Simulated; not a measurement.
# C₂H₄AlBS: a spread of methods and bases

Aim: run C₂H₄AlBS under a spread of inputs, and see what each costs and gives.

Program: an electronic-structure code, Gaussian basis. Level of theory: the settings change from run to run. These are calculated values, not measurements.

## Step 1: The geometry

The structure was relaxed beforehand with PBE0-D4 in a triple-zeta def2 set.

9 atoms, charge 0, spin multiplicity 1.

Atoms are counted from 1 here; the program's logs count them from 0.

Bond lengths: C1–Al2 1.929 Å, C1–H6 1.091 Å, C1–H7 1.093 Å, C1–H8 1.093 Å, Al2–B3 2.274 Å, Al2–C4 1.927 Å, Al2–S5 2.194 Å, B3–C4 1.344 Å, B3–H9 1.176 Å, C4–S5 1.756 Å. Angles: Al2–C1–H6 111.6°, Al2–C1–H7 109.9°, Al2–C1–H8 109.8°, H6–C1–H7 108.8°, H6–C1–H8 108.8°, H7–C1–H8 107.8°, C1–Al2–B3 132.6°, C1–Al2–C4 168.8°, C1–Al2–S5 141.3°, B3–Al2–C4 36.1°, B3–Al2–S5 86.0°, C4–Al2–S5 49.9°, Al2–B3–C4 57.7°, Al2–B3–H9 128.7°, C4–B3–H9 173.6°, Al2–C4–B3 86.1°, Al2–C4–S5 73.0°, B3–C4–S5 159.1° and more.

## Step 2: revPBE/aug-pcseg-2

Options: the search for lower states set to off.

Contents of in.yaml:

```yaml
crystal:
  periodic: [false, false, false]
  atoms:
    - {symbol: C, position_ang: [-0.747570, -1.138251, -1.037550]}
    - {symbol: Al, position_ang: [0.379866, 0.189702, -0.208350]}
    - {symbol: B, position_ang: [0.340112, 1.184556, 1.836404]}
    - {symbol: C, position_ang: [1.272378, 1.477779, 0.913090]}
    - {symbol: S, position_ang: [2.150358, 1.423684, -0.606128]}
    - {symbol: H, position_ang: [-1.539984, -1.468687, -0.364997]}
    - {symbol: H, position_ang: [-0.148910, -2.004344, -1.329453]}
    - {symbol: H, position_ang: [-1.202432, -0.726103, -1.941504]}
    - {symbol: H, position_ang: [-0.415419, 1.015162, 2.721487]}
basis:
  gaussian: {orbitals: aug-pcseg-2}
hamiltonian: {xc: {name: revPBE}}
scf: {lower_state_search: off}
output: {forces: true}
```

On the command line:

```sh
$ dft run in.yaml --threads 2 --pin off --events-out ev --progress --plain --max-ram 4352MiB
```

The program printed:

```text
Functional definition: revPBE
  name "revPBE"
  cite "Zhang & Yang, Phys. Rev. Lett. 80, 890 (1998) doi:10.1103/PhysRevLett.80.890"
  cite "Perdew, Burke & Ernzerhof, Phys. Rev. Lett. 77, 3865 (1996) doi:10.1103/PhysRevLett.77.3865"
  parameter kappa = 1.245
  parameter beta = 0.06672455060314922
  exchange = pbe_x(kappa = kappa, mu = beta*pi^2/3)
  correlation = pbe_c(beta = beta)
these checks for a lower state are left out or cut short: stability, starts, cluster_reference, orbital_swaps, neighbouring_geometries, increment
1482 factors; their error is unknown
mean field evaluation 1: about -20221.0506 eV, gradient 9.7e1 eV
mean field evaluation 2: about -20097.0033 eV, gradient 1.8e2 eV
mean field evaluation 4: about -20243.5289 eV, gradient 2.0e1 eV
mean field evaluation 8: about -20244.7566 eV, gradient 4.8e-1 eV
mean field evaluation 16: about -20244.7045 eV, gradient 2.2e-3 eV
mean field -20244.70452037 eV, -743.9791687701 hartree, gradient 9.2e-6 eV, S^2 0.000000; 0 other end points of the search recorded, 0 dependent functions left out
the calculation of the forces begins
reference -20244.70460513 eV, -743.9791718849 hartree; 25, 25 occupied and 305, 305 virtual orbitals, 1482 factors
Total energy: -20244.70460513 eV, -743.9791718849 hartree
Atom 0 at    -0.747570    -1.138251    -1.037550 Å, force    -0.037071    -0.047033    -0.031235 eV/Å
Atom 1 at     0.379866     0.189702    -0.208350 Å, force    -0.162238    -0.089721     0.084047 eV/Å
Atom 2 at     0.340112     1.184556     1.836404 Å, force    -0.505735    -0.177839     0.462626 eV/Å
Atom 3 at     1.272378     1.477779     0.913090 Å, force     0.505580     0.346632    -0.119074 eV/Å
Atom 4 at     2.150358     1.423684    -0.606128 Å, force     0.451292     0.169495    -0.395742 eV/Å
Atom 5 at    -1.539984    -1.468687    -0.364997 Å, force    -0.172507    -0.075653     0.138252 eV/Å
Atom 6 at    -0.148910    -2.004344    -1.329453 Å, force     0.118423    -0.195748    -0.069107 eV/Å
Atom 7 at    -1.202432    -0.726103    -1.941504 Å, force    -0.106082     0.077242    -0.199699 eV/Å
Atom 8 at    -0.415419     1.015162     2.721487 Å, force    -0.091662    -0.007375     0.129931 eV/Å
Dipole moment:    -0.518408    -0.584103    -0.325739 e Å
Checks for a lower state left out: stability, starts, cluster_reference, orbital_swaps, neighbouring_geometries, increment
```

Run time: 12 s. Hardware: 2 threads of AMD EPYC 7R43, shared host; peak memory 0.54 GiB.

Largest force 0.708 eV/Å, dipole 4.06 D.

## Step 3: wB97X-V/def2-SVP

Options: coordinates scaled by 1.05, a point charge of 0.50 e beside it.

Contents of in.yaml:

```yaml
crystal:
  periodic: [false, false, false]
  atoms:
    - {symbol: C, position_ang: [-0.784949, -1.195164, -1.089428]}
    - {symbol: Al, position_ang: [0.398859, 0.199188, -0.218767]}
    - {symbol: B, position_ang: [0.357117, 1.243784, 1.928225]}
    - {symbol: C, position_ang: [1.335997, 1.551668, 0.958745]}
    - {symbol: S, position_ang: [2.257875, 1.494868, -0.636434]}
    - {symbol: H, position_ang: [-1.616983, -1.542121, -0.383247]}
    - {symbol: H, position_ang: [-0.156356, -2.104561, -1.395925]}
    - {symbol: H, position_ang: [-1.262554, -0.762408, -2.038579]}
    - {symbol: H, position_ang: [-0.436190, 1.065920, 2.857561]}
basis:
  gaussian: {orbitals: def2-SVP, point_charges: [{charge: 0.50, position_ang: [4.934, 0.886, -0.241]}]}
hamiltonian: {xc: {name: wB97X-V}}
output: {forces: true}
```

Same command.

The program printed:

```text
Functional definition: wB97X-V
  name "wB97X-V"
  cite "Mardirossian & Head-Gordon, Phys. Chem. Chem. Phys. 16, 9904 (2014) doi:10.1039/C3CP54374A"
  cite "Becke, J. Chem. Phys. 107, 8554 (1997) doi:10.1063/1.475007"
  cite "Vydrov & Van Voorhis, J. Chem. Phys. 133, 244103 (2010) doi:10.1063/1.3521275"
  parameter omega = 0.3/bohr
  parameter cx = 0.167
  parameter cx1 = 0.603
  parameter cx2 = 1.194
  parameter css0 = 0.556
  parameter css1 = -0.257
  parameter cos0 = 1.219
  parameter cos1 = -1.850
  parameter b = 6.0
  parameter c = 0.01
  exchange = spin_sum(e_x_unif_sr(omega)*poly(b97_u_x, 1 - cx, cx1, cx2)) + cx*exact_x_sr(omega) + exact_x_lr(omega)
  correlation = spin_sum(e_c_pw_same_spin*poly(b97_u_same, css0, css1))
      + integral(e_c_pw_opposite_spin*poly(b97_u_opposite, cos0, cos1)) + vv10(b, c)
961 factors; integrals over basis functions are off by at most 1.0e-3 eV
303 factors; integrals over basis functions are off by at most 1.2e-5 eV
mean field evaluation 1: about -20231.3945 eV, gradient 3.7e1 eV
mean field evaluation 2: about -20232.2724 eV, gradient 3.4e1 eV
mean field evaluation 4: about -20235.3643 eV, gradient 1.9e0 eV
mean field evaluation 8: about -20235.4781 eV, gradient 1.4e-1 eV
mean field evaluation 16: about -20235.4782 eV, gradient 2.6e-4 eV
mean field -20235.47820014 eV, -743.6401077553 hartree, gradient 8.4e-5 eV, S^2 0.000000; 0 other end points of the search recorded, 0 dependent functions left out
the calculation of the forces begins
reference -20235.47819826 eV, -743.6401076862 hartree; 25, 25 occupied and 73, 73 virtual orbitals, 961 factors
Total energy: -20235.47819826 eV, -743.6401076862 hartree
Atom 0 at    -0.784949    -1.195164    -1.089428 Å, force    -0.003029    -0.086460    -0.143127 eV/Å
Atom 1 at     0.398859     0.199188    -0.218767 Å, force     0.282179     0.340864     0.146095 eV/Å
Atom 2 at     0.357117     1.243784     1.928225 Å, force     1.558098     0.429044    -1.604589 eV/Å
Atom 3 at     1.335997     1.551668     0.958745 Å, force    -1.972556    -1.380523     0.664528 eV/Å
Atom 4 at     2.257875     1.494868    -0.636434 Å, force    -0.962662    -0.520240     1.078318 eV/Å
Atom 5 at    -1.616983    -1.542121    -0.383247 Å, force     0.992988     0.430311    -0.809252 eV/Å
Atom 6 at    -0.156356    -2.104561    -1.395925 Å, force    -0.747518     1.063271     0.362785 eV/Å
Atom 7 at    -1.262554    -0.762408    -2.038579 Å, force     0.561393    -0.503075     1.122065 eV/Å
Atom 8 at    -0.436190     1.065920     2.857561 Å, force     0.644789     0.138625    -0.817217 eV/Å
Dipole moment:    -0.986252    -0.745096    -0.220204 e Å
```

Wall time 12 s (2 threads of AMD EPYC 7R43, shared host).

Largest force 2.498 eV/Å, dipole 6.03 D.

## Step 4: r2SCANh/def2-mTZVP

Options: charge -1, multiplicity 2, density fitting with cc-pVTZ-jkfit, high accuracy.

Contents of in.yaml:

```yaml
crystal:
  periodic: [false, false, false]
  atoms:
    - {symbol: C, position_ang: [-0.747570, -1.138251, -1.037550]}
    - {symbol: Al, position_ang: [0.379866, 0.189702, -0.208350]}
    - {symbol: B, position_ang: [0.340112, 1.184556, 1.836404]}
    - {symbol: C, position_ang: [1.272378, 1.477779, 0.913090]}
    - {symbol: S, position_ang: [2.150358, 1.423684, -0.606128]}
    - {symbol: H, position_ang: [-1.539984, -1.468687, -0.364997]}
    - {symbol: H, position_ang: [-0.148910, -2.004344, -1.329453]}
    - {symbol: H, position_ang: [-1.202432, -0.726103, -1.941504]}
    - {symbol: H, position_ang: [-0.415419, 1.015162, 2.721487]}
basis:
  gaussian: {orbitals: def2-mTZVP, fitting: {mean_field: cc-pVTZ-jkfit}}
total_charge: -1
magnetization: {spin_polarized: true, initial_magnetization: 1}
hamiltonian: {xc: {name: r2SCANh}}
accuracy: high
output: {forces: true}
```

Launched as before.

The program printed:

```text
Functional definition: r2SCANh
  name "r2SCANh"
  cite "Bursch, Neugebauer, Ehlert & Grimme, J. Chem. Phys. 156, 134105 (2022) doi:10.1063/5.0086040"
  cite "Furness, Kaplan, Ning, Perdew & Sun, J. Phys. Chem. Lett. 11, 8208 (2020) doi:10.1021/acs.jpclett.0c02405"
  cite "Furness, Kaplan, Ning, Perdew & Sun, J. Phys. Chem. Lett. 11, 9248 (2020) doi:10.1021/acs.jpclett.0c03077"
  parent r2scan
  parameter a = 0.1
  parameter k0 = 0.174
  parameter k1 = 0.065
  parameter a1 = 4.9479
  exchange = (1 - a)*r2scan_x(k0 = k0, k1 = k1, a1 = a1) + a*exact_x
  correlation = r2scan_c
599 factors; integrals over basis functions are off by at most 2.8e-1 eV
mean field evaluation 1: about -20233.0640 eV, gradient 4.6e1 eV
mean field evaluation 2: about -20194.7268 eV, gradient 8.2e1 eV
mean field evaluation 4: about -20243.7330 eV, gradient 8.8e0 eV
mean field evaluation 8: about -20244.1435 eV, gradient 1.1e-1 eV
mean field evaluation 16: about -20244.1479 eV, gradient 1.1e-3 eV
mean field evaluation 32: about -20244.1479 eV, gradient 1.1e-6 eV
mean field -20244.14790755 eV, -743.9587136262 hartree, gradient 6.5e-8 eV, S^2 0.759857; 3 other end points of the search recorded, 0 dependent functions left out
the calculation of the forces begins
reference -20244.14791156 eV, -743.9587137734 hartree; 26, 25 occupied and 87, 88 virtual orbitals, 599 factors
Total energy: -20244.14791156 eV, -743.9587137734 hartree
Atom 0 at    -0.747570    -1.138251    -1.037550 Å, force    -0.229672    -0.502289    -0.680414 eV/Å
Atom 1 at     0.379866     0.189702    -0.208350 Å, force    -1.109484    -0.585610     0.742581 eV/Å
Atom 2 at     0.340112     1.184556     1.836404 Å, force    -0.546830    -0.688641    -0.483728 eV/Å
Atom 3 at     1.272378     1.477779     0.913090 Å, force     1.590810     1.474265     0.329624 eV/Å
Atom 4 at     2.150358     1.423684    -0.606128 Å, force     0.345073     0.331695     0.087860 eV/Å
Atom 5 at    -1.539984    -1.468687    -0.364997 Å, force    -0.041617     0.022266     0.119360 eV/Å
Atom 6 at    -0.148910    -2.004344    -1.329453 Å, force     0.072022    -0.286672    -0.109515 eV/Å
Atom 7 at    -1.202432    -0.726103    -1.941504 Å, force    -0.185920     0.018263    -0.263072 eV/Å
Atom 8 at    -0.415419     1.015162     2.721487 Å, force     0.105617     0.216724     0.257304 eV/Å
Dipole moment:    -0.057225    -0.280359    -0.483400 e Å
```

It took 44 s on 2 threads of AMD EPYC 7R43, shared host; peak memory 0.5 GiB.

Largest force 2.194 eV/Å, ⟨S²⟩ 0.760.

(Continued in part 2 of 2.)
